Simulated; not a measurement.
# FH₆NOSi₂: one molecule under many settings, part 2 of 2

Gaussian basis; the settings change from run to run. Earlier steps stand in the parts before.

### 8 CCSD(T)/def2-mTZVPP

This run has density fitting with def2-universal-jkfit, finite nuclei, the search for lower states set to off.

Input file in.yaml:

```yaml
crystal:
  periodic: [false, false, false]
  atoms:
    - {symbol: O, position_ang: [-1.271084, 1.687775, 1.390554]}
    - {symbol: Si, position_ang: [-0.823785, 0.137135, 1.084843]}
    - {symbol: N, position_ang: [-0.371875, -0.128377, -0.560782]}
    - {symbol: Si, position_ang: [1.143116, -0.634227, -1.164655]}
    - {symbol: F, position_ang: [1.262260, -2.226941, -1.265714]}
    - {symbol: H, position_ang: [-0.624241, 2.377847, 1.235697]}
    - {symbol: H, position_ang: [0.369323, -0.262139, 1.873886]}
    - {symbol: H, position_ang: [-2.025551, -0.645669, 1.444582]}
    - {symbol: H, position_ang: [-1.115396, -0.051717, -1.242598]}
    - {symbol: H, position_ang: [1.322984, -0.124613, -2.542991]}
    - {symbol: H, position_ang: [2.199651, -0.186173, -0.232222]}
basis:
  gaussian: {orbitals: def2-mTZVPP, fitting: {mean_field: def2-universal-jkfit}, nuclear_model: gaussian}
hamiltonian: {xc: {name: HF}}
correlation: {method: ccsd_t}
scf: {lower_state_search: off}
```

Command:

```
$ dft run in.yaml --threads 4 --pin off --events-out ev --progress --plain --max-ram 10444MiB
```

Output:

```text
Functional definition: HF
  name "HF"
  cite "Fock, Z. Phys. 61, 126 (1930) doi:10.1007/BF01340294"
  parent pbe
  exchange = exact_x
  correlation = 0
these checks for a lower state are left out or cut short: stability, starts, cluster_reference, orbital_swaps, neighbouring_geometries, increment
595 factors; integrals over basis functions are off by at most 1.6e0 eV
mean field evaluation 1: about -22047.3541 eV, gradient 5.1e1 eV
mean field evaluation 2: about -22050.6030 eV, gradient 3.1e1 eV
mean field evaluation 4: about -22052.0785 eV, gradient 7.0e-1 eV
mean field -22052.08005283 eV, -810.3989945049 hartree, gradient 9.3e-7 eV, S^2 0.000000; 0 other end points of the search recorded, 0 dependent functions left out
13 core orbitals not correlated: weight in the atoms' cores, before any rotation towards them, 1.000 or more for the frozen orbitals, at most 0.000 for the correlated occupied ones
reference -22052.08005283 eV, -810.3989945049 hartree; 16, 16 occupied and 127, 127 virtual orbitals, 595 factors
second order -22.15986952 eV of doubles, -0.00000000 eV of singles
cycle   1  -22.45266516 eV  change   -2.9e-1 eV  update   1.1e-1
cycle   2  -23.03966714 eV  change   -5.9e-1 eV  update   3.1e-2
cycle   3  -23.17312882 eV  change   -1.3e-1 eV  update   1.6e-2
cycle   4  -23.16185893 eV  change    1.1e-2 eV  update   3.3e-3
cycle   5  -23.16096243 eV  change    9.0e-4 eV  update   1.5e-3
cycle   6  -23.16167625 eV  change   -7.1e-4 eV  update   4.3e-4
cycle   7  -23.16136131 eV  change    3.1e-4 eV  update   1.6e-4
cycle   8  -23.16127972 eV  change    8.2e-5 eV  update   4.6e-5
cycle   9  -23.16130114 eV  change   -2.1e-5 eV  update   1.7e-5
perturbative correction -0.72079472 eV, -0.0264887175 hartree
Total energy: -22075.96214869 eV, -811.2766453399 hartree
Checks for a lower state left out: stability, starts, cluster_reference, orbital_swaps, neighbouring_geometries, increment
```

It took 22 s on 4 threads of Arm Neoverse V1, shared host; peak memory 1 GiB.

T1 0.013.

### 9 revPBE0/STO-3G

This run has unrestricted orbitals, finite nuclei, a point charge of 1.00 e beside it.

Changes to in.yaml since step 8:

```diff
@@ -15,5 +15,4 @@
 basis:
-  gaussian: {orbitals: def2-mTZVPP, fitting: {mean_field: def2-universal-jkfit}, nuclear_model: gaussian}
-hamiltonian: {xc: {name: HF}}
-correlation: {method: ccsd_t}
-scf: {lower_state_search: off}
+  gaussian: {orbitals: STO-3G, nuclear_model: gaussian, point_charges: [{charge: 1.00, position_ang: [5.887, 0.065, -0.619]}]}
+magnetization: {spin_polarized: true, initial_magnetization: 0}
+hamiltonian: {xc: {name: revPBE0}}
```

The command is unchanged.

Output:

```text
Functional definition: revPBE0
  name "revPBE0"
  cite "Zhang & Yang, Phys. Rev. Lett. 80, 890 (1998) doi:10.1103/PhysRevLett.80.890"
  cite "Adamo & Barone, J. Chem. Phys. 110, 6158 (1999) doi:10.1063/1.478522"
  cite "Perdew, Burke & Ernzerhof, Phys. Rev. Lett. 77, 3865 (1996) doi:10.1103/PhysRevLett.77.3865"
  parameter a = 0.25
  parameter kappa = 1.245
  parameter beta = 0.06672455060314922
  exchange = (1 - a)*pbe_x(kappa = kappa, mu = beta*pi^2/3) + a*exact_x
  correlation = pbe_c(beta = beta)
485 factors; integrals over basis functions are off by at most 4.0e-5 eV
mean field evaluation 1: about -21829.7142 eV, gradient 2.3e1 eV
mean field evaluation 2: about -21830.9925 eV, gradient 2.0e1 eV
mean field evaluation 4: about -21833.3171 eV, gradient 2.4e-1 eV
mean field evaluation 8: about -21833.3099 eV, gradient 5.4e-3 eV
mean field -21833.30994967 eV, -802.3593415014 hartree, gradient 6.5e-5 eV, S^2 0.000000; 0 other end points of the search recorded, 0 dependent functions left out
reference -21833.30997110 eV, -802.3593422889 hartree; 29, 29 occupied and 10, 10 virtual orbitals, 485 factors
Total energy: -21833.30997110 eV, -802.3593422889 hartree
```

Run time: 0.7 s. Hardware: 4 threads of Arm Neoverse V1, shared host.

⟨S²⟩ 0.000.

### 10 B3LYP5/def2-TZVP

This run has the search for lower states set to light.

Changes to in.yaml since step 9:

```diff
@@ -15,4 +15,5 @@
 basis:
-  gaussian: {orbitals: STO-3G, nuclear_model: gaussian, point_charges: [{charge: 1.00, position_ang: [5.887, 0.065, -0.619]}]}
-magnetization: {spin_polarized: true, initial_magnetization: 0}
-hamiltonian: {xc: {name: revPBE0}}
+  gaussian: {orbitals: def2-TZVP}
+hamiltonian: {xc: {name: B3LYP5}}
+scf: {lower_state_search: light}
+output: {forces: true}
```

Same command.

Output:

```text
Functional definition: B3LYP5
  name "B3LYP5"
  cite "Stephens, Devlin, Chabalowski & Frisch, J. Phys. Chem. 98, 11623 (1994) doi:10.1021/j100096a001"
  cite "Becke, Phys. Rev. A 38, 3098 (1988) doi:10.1103/PhysRevA.38.3098"
  cite "Lee, Yang & Parr, Phys. Rev. B 37, 785 (1988) doi:10.1103/PhysRevB.37.785"
  cite "Vosko, Wilk & Nusair, Can. J. Phys. 58, 1200 (1980) doi:10.1139/p80-159"
  parameter a0 = 0.2
  parameter ax = 0.72
  parameter ac = 0.81
  exchange = (1 - a0 - ax)*slater_x + ax*b88_x + a0*exact_x
  correlation = (1 - ac)*vwn5_c + ac*lyp_c
1248 factors; their error is unknown
mean field evaluation 1: about -22097.7725 eV, gradient 8.8e1 eV
mean field evaluation 2: about -22073.5220 eV, gradient 1.4e2 eV
mean field evaluation 4: about -22110.1547 eV, gradient 5.8e0 eV
mean field evaluation 8: about -22110.2081 eV, gradient 1.0e-1 eV
mean field evaluation 16: about -22110.2721 eV, gradient 5.3e-5 eV
mean field -22110.27211621 eV, -812.5375133900 hartree, gradient 5.3e-5 eV, S^2 0.000000; 0 other end points of the search recorded, 0 dependent functions left out
the calculation of the forces begins
reference -22110.27239373 eV, -812.5375235885 hartree; 29, 29 occupied and 174, 174 virtual orbitals, 1248 factors
Total energy: -22110.27239373 eV, -812.5375235885 hartree
Atom 0 at    -1.271084     1.687775     1.390554 Å, force    -0.111968     0.074252     0.058232 eV/Å
Atom 1 at    -0.823785     0.137135     1.084843 Å, force    -0.039052    -0.222859     0.170213 eV/Å
Atom 2 at    -0.371875    -0.128377    -0.560782 Å, force    -0.026667     0.006069    -0.029850 eV/Å
Atom 3 at     1.143116    -0.634227    -1.164655 Å, force     0.185038     0.222933    -0.103781 eV/Å
Atom 4 at     1.262260    -2.226941    -1.265714 Å, force     0.027563    -0.233707    -0.016338 eV/Å
Atom 5 at    -0.624241     2.377847     1.235697 Å, force     0.071646     0.144094    -0.008487 eV/Å
Atom 6 at     0.369323    -0.262139     1.873886 Å, force    -0.079873     0.019765    -0.024252 eV/Å
Atom 7 at    -2.025551    -0.645669     1.444582 Å, force     0.061956     0.035751    -0.009681 eV/Å
Atom 8 at    -1.115396    -0.051717    -1.242598 Å, force    -0.042388     0.006140    -0.037232 eV/Å
Atom 9 at     1.322984    -0.124613    -2.542991 Å, force    -0.000124    -0.026143     0.067431 eV/Å
Atom 10 at     2.199651    -0.186173    -0.232222 Å, force    -0.046132    -0.026296    -0.066255 eV/Å
Dipole moment:     0.026709     0.379932    -0.147364 e Å
```

It took 3.2 s on 4 threads of Arm Neoverse V1, shared host; peak memory 0.51 GiB.

Largest force 0.308 eV/Å, dipole 1.96 D.

### 11 The runs in one table

```
               level  charge  multiplicity               geometry  functions  energy (eV)     time
 LC-wPBE/aug-pcseg-2       0             3                relaxed        376   -22099.979     44 s
     wB97M-V/cc-pVDZ       0             1                relaxed        108   -22107.562     56 s
    wB97X/cc-pVTZ-DK       0             3                relaxed        242   -22143.103     50 s
 CAM-B3LYP/def2-SVPD       0             1                 shaken        162   -22099.810    3.7 s
r2SCAN0/ANO-RCC-VTZP       0             1                 shaken        242   -22146.513      9 s
  BCCD(T)/def2-mTZVP       0             1  relaxed, point charge        124   -22072.963  2.2 min
 CCSD(T)/def2-mTZVPP       0             1                relaxed        156   -22075.962     22 s
      revPBE0/STO-3G       0             1  relaxed, point charge         39   -21833.310    0.7 s
    B3LYP5/def2-TZVP       0             1                relaxed        203   -22110.272    3.2 s
```

### 12 What came out

The summary covers parts 1 to 2.

| quantity | value |
| --- | --- |
| runs | 9 |
| quickest | revPBE0/STO-3G, 0.7 s |
| slowest | BCCD(T)/def2-mTZVP, 2.2 min |
| spread of total energies, same state and geometry | 34.3 eV |
| dipole, same state and geometry | 1.96 to 2.07 D |

In words: BCCD(T)/def2-mTZVP took 184 times as long as revPBE0/STO-3G. The jobs differ in tasks and options as well as level. The totals spread over 34 eV; they can't be compared across methods or bases. At the PBE0-D4/def2-TZVP geometry and in the same state, the sound runs without point charges leave forces up to 1.86 eV/Å (wB97M-V/cc-pVDZ), against 4.1 eV/Å where the atoms were moved.
